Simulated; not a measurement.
# PdPt: energies, forces and stress near the listed structure

A set of self-consistent runs on PdPt under moves of single atoms, random distortions, further strains and shifts, swapped elements, distortions that keep the symmetry, other functionals, to map its energy surface near the listed cell.

Method: DFT PBEsol, scalar-relativistic, plane waves, PAW.

## (1) Starting point

The structure is trigonal, space group R-3m (No. 166). The conventional cell has a = 2.767 Å, b = 2.767 Å, c = 13.681 Å, α = 90.00°, β = 90.00°, γ = 120.00°. Around Pd (site symmetry -3m) lie 6 Pd at 2.77 Å and 6 Pt at 2.78 Å. Around Pt (site symmetry -3m) lie 6 Pt at 2.77 Å and 6 Pd at 2.78 Å.

Coordinates:

```xyz
2
Lattice="1.3834 0.7987 4.5604 -1.3834 0.7987 4.5604 0.0000 -1.5974 4.5604" Properties=species:S:1:pos:R:3 pbc="T T T"
Pd    0.0000    0.0000    0.0000
Pt    0.0000    0.0000    6.8406
```

The structure comes from the Materials Project (structure only).

## (2) A change within the space group

The change: strain xx, yy, zz, yz, xz, xy = -0.1, -0.1, +8.9, +0.0, +0.0, +0.0 %.

The input, input.yaml:

```yaml
crystal:
  lattice:
    - [1.3814230339, 0.7975649605, 4.9642785616]
    - [-1.3814230339, 0.7975649605, 4.9642785616]
    - [0.0, -1.595129921, 4.9642785616]
  atoms:
    - { symbol: Pd, position: [0.0, 0.0, 0.0] }
    - { symbol: Pt, position: [0.5, 0.5, 0.5] }
basis:
  ecutwfc: 420
kpoints:
  mp_grid: { grid: [18, 18, 18] }
hamiltonian:
  xc: pbesol
scf:
  occupations: { method: gaussian, width: 0.1 }
output:
  forces: true
  stress: true
  eigenvalues: true
  populations: true
```

Launch:

```bash
> dft run input.yaml --threads 1 --pin off --max-ram 1331MiB --backend cpu --events-out ev --progress --plain --runs-dir out
```

The program printed (excerpt; [...] marks lines left out):

```text
Warning: RAYON_NUM_THREADS=1 ignored (pool sized by the plan → 1); use --threads N
[...]
Pseudopotentials: kind: paw
Pseudopotential: Pd, paw, valence charge 18, recommended cutoff 420 eV (normal), Pd.paw
Pseudopotential: Pt, paw, valence charge 18, recommended cutoff 420 eV (normal), Pt.paw
Functional definition: PBEsol
[...]
Crystal: 2 atoms, lattice volume = 32.817 Å³
Basis set: ecut = 420 eV, 635 PW (Γ), FFT grids on a1−a3, a2−a3, a3, exchange–correlation on 40×40×72 points (8 copies of the dense FFT grid, shifted against one another)
Bands: 22, of which v1, the nominal top of the filled ones, is band 18 counted from 1 (17 counted from 0)
Symmetry: 12 space group operations
Space group: R-3m (ITA 166), of the structure as read, at distance tolerance 3.2e-5 Å
k-points: 580 of 5832
[...]
SCF iter   1: F=—  HF=-19290.291971 eV  |F-HF|=—  |Δ(HF+E_count)|=         —  Δρ=1.29e-2  dr2=4.89e-2  ethr=1.77e-3  ⟨swp⟩=5.0  Hψ=51387  notcnv=0
[...]
SCF iter   6: F=-19290.283197 eV  HF=-19290.283197 eV  |F-HF|=3.58e-8  |Δ(HF+E_count)|=   1.11e-7  Δρ=1.06e-5  dr2=5.33e-8  ethr=2.78e-10  ⟨swp⟩=3.1  Hψ=45808  notcnv=0
[...]
SCF converged after 6 iterations
Free energy (F): -19290.283197 eV
[...]
E sigma→0 (E₀):  -19290.273798 eV
Entropy (-TS):   -0.018798 eV (-9.399 meV/atom)
Fermi energy:    18.805028 eV
[...]
--- Forces (eV/Å), atoms counted from 1 ---
  atom   1  Pd     0.00000000     0.00000000    -0.00000000
  atom   2  Pt    -0.00000000    -0.00000000     0.00000000
[...]
--- Stress (GPa, compression-positive) ---
      -15.027274       0.000000       0.000000
        0.000000     -15.027274      -0.000000
       -0.000000      -0.000000     -23.234367
  P = ⅓ Tr σ = -17.7630 GPa (-177.630 kbar)
--- Band table (eV; the first three rows and the last of 580) ---
  k-point 0: bands = ["-79.3140", "-65.0604", "-33.3766", "-33.3766", "-33.2961", "-30.7274", "-30.6746", "-30.6746", "10.5371", "13.2592", "15.4914", "15.7202", "15.7202", "16.3096", "16.3096", "17.7464", "17.7464", "18.6258", "18.7500", "18.7500", "23.5005", "34.1051"]
[...]
--- Löwdin populations: 2 sites ---
  site symbol       q [e]
     0     Pd     17.2948
     1     Pt     18.1319
  spilling = 0.015927 (of n_electrons = 36.000000)
```

Wall time 12 s (1 thread of an x86-64 CPU, shared host); peak memory 0.61 GiB.

By site:

| atom | Löwdin electrons |
| --- | --- |
| Pd1 | 17.29 |
| Pt2 | 18.13 |

The Löwdin counts miss 0.57 of the 36 electrons, which the atomic orbitals do not span, so they are no charges.

## (3) One atom moved

The change: atom 1 (Pd) moved by 0.38 Å.

The input, input.yaml:

```yaml
crystal:
  lattice:
    - [1.3834012978, 0.7987071117, 4.5603668681]
    - [-1.3834012978, 0.7987071117, 4.5603668681]
    - [0.0, -1.5974142233, 4.5603668681]
  atoms:
    - { symbol: Pd, position: [0.0274100755, 0.0274100755, 0.0274100755] }
    - { symbol: Pt, position: [0.5, 0.5, 0.5] }
basis:
  ecutwfc: 420
kpoints:
  mp_grid: { grid: [15, 15, 15] }
hamiltonian:
  xc: pbesol
scf:
  occupations: { method: gaussian, width: 0.1 }
output:
  forces: true
  stress: true
  eigenvalues: true
```

Launch:

```bash
> dft run input.yaml --threads 1 --pin off --max-ram 1331MiB --backend cpu --events-out ev --progress --plain --runs-dir out
```

The program printed (excerpt; [...] marks lines left out):

```text
Warning: RAYON_NUM_THREADS=1 ignored (pool sized by the plan → 1); use --threads N
[...]
[... 4 set-up lines as earlier in the session ...]
[...]
Crystal: 2 atoms, lattice volume = 30.233 Å³
Basis set: ecut = 420 eV, 591 PW (Γ), FFT grids on a1−a3, a2−a3, a3, exchange–correlation on 40×40×72 points (8 copies of the dense FFT grid, shifted against one another)
Bands: 22, of which v1, the nominal top of the filled ones, is band 18 counted from 1 (17 counted from 0)
Symmetry: 6 space group operations
Space group: R3m (ITA 160), of the structure as read, at distance tolerance 3.1e-5 Å
k-points: 344 of 3375 (time reversal used)
[...]
SCF iter   1: F=—  HF=-19289.724138 eV  |F-HF|=—  |Δ(HF+E_count)|=         —  Δρ=1.22e-2  dr2=4.30e-2  ethr=1.77e-3  ⟨swp⟩=5.1  Hψ=31530  notcnv=0
[...]
SCF iter   6: F=-19289.716876 eV  HF=-19289.716876 eV  |F-HF|=2.27e-8  |Δ(HF+E_count)|=   1.76e-7  Δρ=1.15e-5  dr2=5.09e-8  ethr=2.78e-10  ⟨swp⟩=5.5  Hψ=30572  notcnv=0
[...]
SCF converged after 6 iterations
Free energy (F): -19289.716876 eV
[...]
E sigma→0 (E₀):  -19289.705461 eV
Entropy (-TS):   -0.022828 eV (-11.414 meV/atom)
Fermi energy:    21.236350 eV
[...]
--- Forces (eV/Å), atoms counted from 1 ---
  atom   1  Pd     0.00000000    -0.00000000    -4.78301827
  atom   2  Pt     0.00000000     0.00000000     4.78303525
[...]
--- Stress (GPa, compression-positive) ---
       11.292922       0.000000       0.000000
        0.000000      11.292922       0.000000
       -0.000000       0.000000      20.067953
  P = ⅓ Tr σ = 14.2179 GPa (142.179 kbar)
--- Band table (eV; the first three rows and the last of 344) ---
[... band rows left out ...]
[...]
```

Run time: 9.2 s. Hardware: 1 thread of an x86-64 CPU, shared host; peak memory 0.56 GiB.

## (4) Substitution of an element, cell strained: Pd → Mo, first probe

Against the listed cell: Mo takes all sites of Pd, and lengths are scaled by 1.033 as a first guess of the size; strain xx, yy, zz, yz, xz, xy = -2.1, -2.1, -2.1, +0.0, +0.0, +0.0 %.

The input, input.yaml:

```yaml
crystal:
  lattice:
    - [1.3983168791, 0.8073186266, 4.6095359145]
    - [-1.3983168791, 0.8073186266, 4.6095359145]
    - [0.0, -1.614637253, 4.6095359145]
  atoms:
    - { symbol: Mo, position: [0.0, 0.0, 0.0] }
    - { symbol: Pt, position: [0.5, 0.5, 0.5] }
basis:
  ecutwfc: 420
kpoints:
  mp_grid: { grid: [9, 9, 9] }
hamiltonian:
  xc: pbesol
scf:
  occupations: { method: gaussian, width: 0.1 }
output:
  forces: true
  stress: true
  eigenvalues: true
```

Launch:

```bash
> dft run input.yaml --threads 1 --pin off --max-ram 1331MiB --backend cpu --events-out ev --progress --plain --runs-dir out
```

The program printed (excerpt; [...] marks lines left out):

```text
[...]
SCF converged after 6 iterations
Free energy (F): -17281.498431 eV
[...]
E sigma→0 (E₀):  -17281.493040 eV
Entropy (-TS):   -0.010784 eV (-5.392 meV/atom)
Fermi energy:    21.713846 eV
[...]
--- Forces (eV/Å), atoms counted from 1 ---
  atom   1  Mo     0.00000000     0.00000000     0.00000000
  atom   2  Pt    -0.00000000     0.00000000    -0.00000000
[...]
--- Stress (GPa, compression-positive) ---
      -11.604718       0.000000       0.000000
        0.000000     -11.604718       0.000000
        0.000000       0.000000      -7.830611
  P = ⅓ Tr σ = -10.3467 GPa (-103.467 kbar)
--- Band table (eV; the first three rows and the last of 85) ---
  k-point 0: bands = ["-77.1992", "-39.2841", "-31.4575", "-31.1581", "-31.1581", "-13.4901", "-12.7092", "-12.7092", "12.4930", "15.4792", "17.8887", "17.8887", "19.1538", "19.1801", "19.1801", "21.7683", "21.7683", "21.7997", "24.2861", "24.2861"]
[...]
```

Wall time 1.5 s (1 thread of an x86-64 CPU, shared host); peak memory 0.4 GiB.

## (5) One element swapped, cell strained: Pd → Mo

Changes to input.yaml since step 4:

```diff
@@ -11,3 +11,3 @@
 kpoints:
-  mp_grid: { grid: [9, 9, 9] }
+  mp_grid: { grid: [18, 18, 18] }
 hamiltonian:
@@ -20 +20,2 @@
   eigenvalues: true
+  populations: true
```

Launch:

```bash
> dft run input.yaml --threads 1 --pin off --max-ram 1331MiB --backend cpu --events-out ev --progress --plain --runs-dir out
```

The program printed (excerpt; [...] marks lines left out):

```text
Warning: RAYON_NUM_THREADS=1 ignored (pool sized by the plan → 1); use --threads N
[...]
[... 1 set-up line as earlier in the session ...]
Pseudopotential: Mo, paw, valence charge 14, recommended cutoff 420 eV (normal), Mo.paw
[... 2 set-up lines as earlier in the session ...]
[...]
Crystal: 2 atoms, lattice volume = 31.222 Å³
Basis set: ecut = 420 eV, 615 PW (Γ), FFT grids on a1−a3, a2−a3, a3, exchange–correlation on 40×40×72 points (8 copies of the dense FFT grid, shifted against one another)
Bands: 20, of which v1, the nominal top of the filled ones, is band 16 counted from 1 (15 counted from 0)
[... 1 set-up line as earlier in the session ...]
Space group: R-3m (ITA 166), of the structure as read, at distance tolerance 3.1e-5 Å
k-points: 580 of 5832
[...]
SCF converged after 6 iterations
Free energy (F): -17281.493141 eV
[...]
E sigma→0 (E₀):  -17281.487793 eV
Entropy (-TS):   -0.010696 eV (-5.348 meV/atom)
Fermi energy:    21.758815 eV
[...]
--- Forces (eV/Å), atoms counted from 1 ---
  atom   1  Mo    -0.00000000     0.00000000    -0.00000000
  atom   2  Pt    -0.00000000     0.00000000     0.00000000
[...]
--- Stress (GPa, compression-positive) ---
      -11.074496       0.000000       0.000000
        0.000000     -11.074496       0.000000
        0.000000       0.000000      -8.540427
  P = ⅓ Tr σ = -10.2298 GPa (-102.298 kbar)
--- Band table (eV; the first three rows and the last of 580) ---
  k-point 0: bands = ["-77.1870", "-39.3054", "-31.4559", "-31.1406", "-31.1406", "-13.5123", "-12.7289", "-12.7289", "12.5003", "15.4760", "17.9055", "17.9055", "19.1413", "19.1820", "19.1820", "21.7558", "21.7558", "21.7995", "24.2729", "24.2729"]
[...]
--- Löwdin populations: 2 sites ---
  site symbol       q [e]
     0     Mo     14.0270
     1     Pt     17.7236
  spilling = 0.007791 (of n_electrons = 32.000000)
```

Wall time 10 s (1 thread of an x86-64 CPU, shared host); peak memory 0.6 GiB.

Site by site:

| atom | Löwdin electrons |
| --- | --- |
| Mo1 | 14.03 |
| Pt2 | 17.72 |

The Löwdin counts miss 0.25 of the 32 electrons, which the atomic orbitals do not span, so they are no charges.

## (6) A change within the space group

The change: strain xx, yy, zz, yz, xz, xy = -1.8, -1.8, -7.8, +0.0, +0.0, +0.0 %.

The input, input.yaml:

```yaml
crystal:
  lattice:
    - [1.3579190459, 0.7839949267, 4.2027428983]
    - [-1.3579190459, 0.7839949267, 4.2027428983]
    - [0.0, -1.5679898533, 4.2027428983]
  atoms:
    - { symbol: Pd, position: [0.0, 0.0, 0.0] }
    - { symbol: Pt, position: [0.5, 0.5, 0.5] }
basis:
  ecutwfc: 420
kpoints:
  mp_grid: { grid: [18, 18, 18] }
hamiltonian:
  xc: pbesol
scf:
  occupations: { method: gaussian, width: 0.1 }
output:
  forces: true
  stress: true
  eigenvalues: true
```

Launch:

```bash
> dft run input.yaml --threads 1 --pin off --max-ram 1331MiB --backend cpu --events-out ev --progress --plain --runs-dir out
```

The program printed (excerpt; [...] marks lines left out):

```text
Warning: RAYON_NUM_THREADS=1 ignored (pool sized by the plan → 1); use --threads N
[...]
[... 4 set-up lines as earlier in the session ...]
[...]
Crystal: 2 atoms, lattice volume = 26.845 Å³
Basis set: ecut = 420 eV, 537 PW (Γ), FFT grids on a1−a3, a2−a3, a3, exchange–correlation on 40×40×60 points (8 copies of the dense FFT grid, shifted against one another)
Bands: 22, of which v1, the nominal top of the filled ones, is band 18 counted from 1 (17 counted from 0)
[... 1 set-up line as earlier in the session ...]
Space group: R-3m (ITA 166), of the structure as read, at distance tolerance 3.0e-5 Å
k-points: 580 of 5832
[...]
SCF iter   1: F=—  HF=-19290.287476 eV  |F-HF|=—  |Δ(HF+E_count)|=         —  Δρ=1.24e-2  dr2=4.23e-2  ethr=1.77e-3  ⟨swp⟩=5.1  Hψ=52643  notcnv=0
[...]
SCF iter   6: F=-19290.280851 eV  HF=-19290.280851 eV  |F-HF|=1.07e-8  |Δ(HF+E_count)|=   7.84e-8  Δρ=7.02e-6  dr2=1.78e-8  ethr=2.78e-10  ⟨swp⟩=4.9  Hψ=49118  notcnv=0
[...]
SCF converged after 6 iterations
Free energy (F): -19290.280851 eV
[...]
E sigma→0 (E₀):  -19290.273538 eV
Entropy (-TS):   -0.014625 eV (-7.313 meV/atom)
Fermi energy:    24.682971 eV
[...]
--- Forces (eV/Å), atoms counted from 1 ---
  atom   1  Pd     0.00000000     0.00000000     0.00000000
  atom   2  Pt    -0.00000000    -0.00000000     0.00000000
[...]
--- Stress (GPa, compression-positive) ---
       25.251436       0.000000      -0.000000
        0.000000      25.251436       0.000000
       -0.000000       0.000000      41.922822
  P = ⅓ Tr σ = 30.8086 GPa (308.086 kbar)
--- Band table (eV; the first three rows and the last of 580) ---
  k-point 0: bands = ["-74.1053", "-59.8955", "-28.3741", "-28.0866", "-28.0866", "-25.7424", "-25.4062", "-25.4062", "14.5694", "17.5057", "20.2549", "20.2549", "20.7288", "20.7288", "21.2437", "23.0316", "23.0316", "24.8521", "24.8521", "25.0891", "33.0586", "39.0335"]
[...]
```

It took 7.7 s on 1 thread of an x86-64 CPU, shared host; peak memory 0.59 GiB.

## (7) Functional and cell changed: r2SCAN

What differs from the listed cell: strain xx, yy, zz, yz, xz, xy = -0.2, -0.2, -1.7, +0.0, +0.0, +0.0 %.

The input, input.yaml:

```yaml
crystal:
  lattice:
    - [1.3802194748, 0.7968700853, 4.4814725213]
    - [-1.3802194748, 0.7968700853, 4.4814725213]
    - [0.0, -1.5937401706, 4.4814725213]
  atoms:
    - { symbol: Pd, position: [0.0, 0.0, 0.0] }
    - { symbol: Pt, position: [0.5, 0.5, 0.5] }
basis:
  ecutwfc: 500
kpoints:
  mp_grid: { grid: [18, 18, 18] }
hamiltonian:
  xc: r2scan
scf:
  occupations: { method: gaussian, width: 0.1 }
output:
  forces: true
  stress: true
  eigenvalues: true
```

Launch:

```bash
> dft run input.yaml --threads 1 --pin off --max-ram 1331MiB --backend cpu --events-out ev --progress --plain --runs-dir out
```

The program printed (excerpt; [...] marks lines left out):

```text
Warning: RAYON_NUM_THREADS=1 ignored (pool sized by the plan → 1); use --threads N
[...]
[... 1 set-up line as earlier in the session ...]
Pseudopotential: Pd, paw, valence charge 18, recommended cutoff 500 eV (meta_gga), Pd.paw
Pseudopotential: Pt, paw, valence charge 18, recommended cutoff 500 eV (meta_gga), Pt.paw
Functional definition: r2SCAN
[...]
Crystal: 2 atoms, lattice volume = 29.574 Å³
Basis set: ecut = 500 eV, 707 PW (Γ), FFT grids on a1−a3, a2−a3, a3, exchange–correlation on 96×96×144 points (64 copies of the dense FFT grid, shifted against one another)
Bands: 22, of which v1, the nominal top of the filled ones, is band 18 counted from 1 (17 counted from 0)
[... 2 set-up lines as earlier in the session ...]
k-points: 580 of 5832
[...]
SCF iter   1: F=—  HF=-19522.607282 eV  |F-HF|=—  |Δ(HF+E_count)|=         —  Δρ=1.68e-2  dr2=5.93e-2  dr2_τ=2.15e-2  ethr=1.77e-3  ⟨swp⟩=5.2  Hψ=54045  notcnv=0
[...]
SCF iter   8: F=-19522.617149 eV  HF=-19522.617149 eV  |F-HF|=3.71e-9  |Δ(HF+E_count)|=   1.25e-7  Δρ=6.71e-6  dr2=1.07e-8  dr2_τ=5.80e-10  ethr=2.78e-10  ⟨swp⟩=5.0  Hψ=50680  notcnv=0
[...]
SCF converged after 8 iterations
Free energy (F): -19522.617149 eV
[...]
E sigma→0 (E₀):  -19522.609675 eV
Entropy (-TS):   -0.014947 eV (-7.473 meV/atom)
Fermi energy:    21.614576 eV
[...]
--- Forces (eV/Å), atoms counted from 1 ---
  atom   1  Pd    -0.00000000     0.00000000     0.00000000
  atom   2  Pt     0.00000000     0.00000000    -0.00000000
[...]
--- Stress (GPa, compression-positive) ---
        3.422076       0.000000      -0.000000
        0.000000       3.422076      -0.000000
       -0.000000      -0.000000       6.041813
  P = ⅓ Tr σ = 4.2953 GPa (42.953 kbar)
--- Band table (eV; the first three rows and the last of 580) ---
[... band rows left out ...]
[...]
```

Wall time 20 s (1 thread of an x86-64 CPU, shared host); peak memory 0.76 GiB.

## (8) Random moves and strain, cell strained

Against the listed cell: strain xx, yy, zz, yz, xz, xy = +4.7, +0.7, +2.8, +1.7, +1.9, -0.4 %; atoms moved by 0.06 Å root mean square, at most 0.06 Å.

The input, input.yaml:

```yaml
crystal:
  lattice:
    - [1.5304348864, 0.8758364802, 4.7269226811]
    - [-1.3658540707, 0.8868206865, 4.6750728004]
    - [0.0918030096, -1.5324042435, 4.6606710187]
  atoms:
    - { symbol: Pd, position: [-0.0158825068, 0.0162701304, 0.0080064379] }
    - { symbol: Pt, position: [0.5158825068, 0.4837298696, 0.4919935621] }
basis:
  ecutwfc: 420
kpoints:
  mp_grid: { grid: [14, 14, 16] }
hamiltonian:
  xc: pbesol
scf:
  occupations: { method: gaussian, width: 0.1 }
output:
  forces: true
  stress: true
  eigenvalues: true
```

Launch:

```bash
> dft run input.yaml --threads 1 --pin off --max-ram 1331MiB --backend cpu --events-out ev --progress --plain --runs-dir out
```

The program printed (excerpt; [...] marks lines left out):

```text
Warning: RAYON_NUM_THREADS=1 ignored (pool sized by the plan → 1); use --threads N
[...]
[... 4 set-up lines as earlier in the session ...]
[...]
Crystal: 2 atoms, lattice volume = 32.750 Å³
Basis set: ecut = 420 eV, 651 PW (Γ), FFT grids on a1−a3, a2−a3, a3, exchange–correlation on 40×40×72 points (8 copies of the dense FFT grid, shifted against one another)
Bands: 22, of which v1, the nominal top of the filled ones, is band 18 counted from 1 (17 counted from 0)
Symmetry: 1 space group operations
Space group: P1 (ITA 1), of the structure as read, at distance tolerance 3.2e-5 Å
k-points: 1572 of 3136 (time reversal used)
[...]
SCF iter   1: F=—  HF=-19290.298351 eV  |F-HF|=—  |Δ(HF+E_count)|=         —  Δρ=1.22e-2  dr2=4.28e-2  ethr=1.77e-3  ⟨swp⟩=5.0  Hψ=137751  notcnv=0
[...]
SCF iter   6: F=-19290.289494 eV  HF=-19290.289494 eV  |F-HF|=4.81e-8  |Δ(HF+E_count)|=   1.56e-7  Δρ=1.39e-5  dr2=7.77e-8  ethr=2.78e-10  ⟨swp⟩=3.0  Hψ=130838  notcnv=0
[...]
SCF converged after 6 iterations
Free energy (F): -19290.289494 eV
[...]
E sigma→0 (E₀):  -19290.278033 eV
Entropy (-TS):   -0.022922 eV (-11.461 meV/atom)
Fermi energy:    18.859869 eV
[...]
--- Forces (eV/Å), atoms counted from 1 ---
  atom   1  Pd     0.22944560     0.08738989    -0.58803107
  atom   2  Pt    -0.22943909    -0.08738831     0.58802268
[...]
--- Stress (GPa, compression-positive) ---
      -19.834781       1.043362      -1.840342
        1.043365     -17.603810      -1.076155
       -1.840336      -1.076150     -17.539863
  P = ⅓ Tr σ = -18.3262 GPa (-183.262 kbar)
--- Band table (eV; the first three rows and the last of 1572) ---
[... band rows left out ...]
[...]
```

Run time: 36 s. Hardware: 1 thread of an x86-64 CPU, shared host; peak memory 1.2 GiB.

Sizes of the forces (eV/Å): Pd1 0.64, Pt2 0.64.

## (9) Results

| step | case | energy (meV/atom) | pressure (GPa) | largest force (eV/Å) | gap on the mesh (eV) |
| --- | --- | --- | --- | --- | --- |
| 2 | a change within the space group | +0.0 | -17.8 | 0.00 | 0.00 |
| 3 | one atom moved | +284.2* | 14.2 | 4.78 | 0.00 |
| 5 | one element swapped, cell strained: Pd → Mo | n/a | -10.2 | 0.00 | 0.00 |
| 6 | a change within the space group | +0.1 | 30.8 | 0.00 | 0.00 |
| 7 | functional and cell changed: r2SCAN | n/a | 4.3 | 0.00 | 0.00 |
| 8 | random moves and strain, cell strained | -2.1* | -18.3 | 0.64 | 0.00 |

Energies are counted from step 2, with the smearing taken to zero; a star marks another k mesh, which can shift energies by itself, so starred rows don't rank against the others. Other atoms or functionals have another zero of energy (n/a). A gap of 0.00 means none on the mesh at this level.

Among the distorted cells of the listed formula and level the largest force, 4.78 eV/Å, comes in step 3, shared by 2 atoms. The distorted cells of the listed formula and level show no gap on the mesh. The runs treat Pt without spin-orbit coupling.
